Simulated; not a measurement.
# Rh (fcc): from the first guess to the electronic structure

Aim: bring Rh (fcc) to zero pressure, then compute its bands, density of states and charges. Whether the element takes this structure at low temperature is a separate question.

Computed with an electronic-structure code (DFT LDA, scalar-relativistic, plane waves, PAW, unless a step's input says otherwise).

**1. The system as given**

The structure is cubic, space group Fm-3m (No. 225). Conventional cell: a = 3.800 Å, b = 3.800 Å, c = 3.800 Å, α = 90.00°, β = 90.00°, γ = 90.00°. Rh (site symmetry m-3m) is surrounded by 12 Rh at 2.69 Å.

As a file:

```cif
data_structure
_symmetry_space_group_name_H-M 'Fm-3m'
_symmetry_Int_Tables_number 225
_cell_length_a 3.8000
_cell_length_b 3.8000
_cell_length_c 3.8000
_cell_angle_alpha 90.000
_cell_angle_beta 90.000
_cell_angle_gamma 90.000
_cell_volume 54.87
loop_
_atom_site_label
_atom_site_type_symbol
_atom_site_symmetry_multiplicity
_atom_site_Wyckoff_symbol
_atom_site_fract_x
_atom_site_fract_y
_atom_site_fract_z
_atom_site_occupancy
Rh1 Rh 4 a 0.00000 0.00000 0.00000 1
```

**2. The first run**

input.yaml

```yaml
crystal:
  lattice:
    - [0.0, 1.9, 1.9]
    - [1.9, 0.0, 1.9]
    - [1.9, 1.9, 0.0]
  atoms:
    - { symbol: Rh, position: [0.0, 0.0, 0.0] }
basis:
  ecutwfc: 420
  ecutrho_ratio: 4
kpoints:
  mp_grid: { grid: [18, 18, 18] }
hamiltonian:
  xc: lda
scf:
  occupations: { method: gaussian, width: 0.05 }
output:
  forces: true
  stress: true
  eigenvalues: true
```

Further steps of the session: A step to a new volume; Next volume: 13.226 Å³/atom; The electronic structure.

**Question.** What will these runs give? Wanted: space group; conventional cell; volume; pressure; gap; states at the Fermi level.

The runs gave:

| quantity | value |
| --- | --- |
| space group | Fm-3m (No. 225) |
| conventional cell | a = 3.754 Å, b = 3.754 Å, c = 3.754 Å, α = 90.00°, β = 90.00°, γ = 90.00° |
| volume | 13.226 Å³/atom |
| pressure | -0.12 GPa |
| gap | none (metal) |
| states at the Fermi level | 1.2 per eV per cell |

Over the 3 runs shown the cell moved from 13.72 to 13.23 Å³/atom, a change of -3.6 %, where the pressure is zero within 0.12 GPa. Bands cross the Fermi level, so it is a metal at this level. A measured lattice constant a of Rh is 3.803 Å (quoted in “Strong-coupling superconductivity of SrIr2 and SrRh2: Phonon engineering of metallic Ir and Rh”, 2021, arxiv:2108.03692); the calculated 3.754 Å misses it by -1.3 %. The calculation is for 0 K without zero-point motion.

**Sources of the measured values.**

“Strong-coupling superconductivity of SrIr2 and SrRh2: Phonon engineering of metallic Ir and Rh”, 2021, arxiv:2108.03692 quotes, for a bulk crystal of Rh: lattice constant a 3.803 Å.

Run times: 4 timed runs behind this (LDA single point) needed 0.76 to 2.8 s of wall time each, on 4 threads (processor not recorded). The program was a development build.
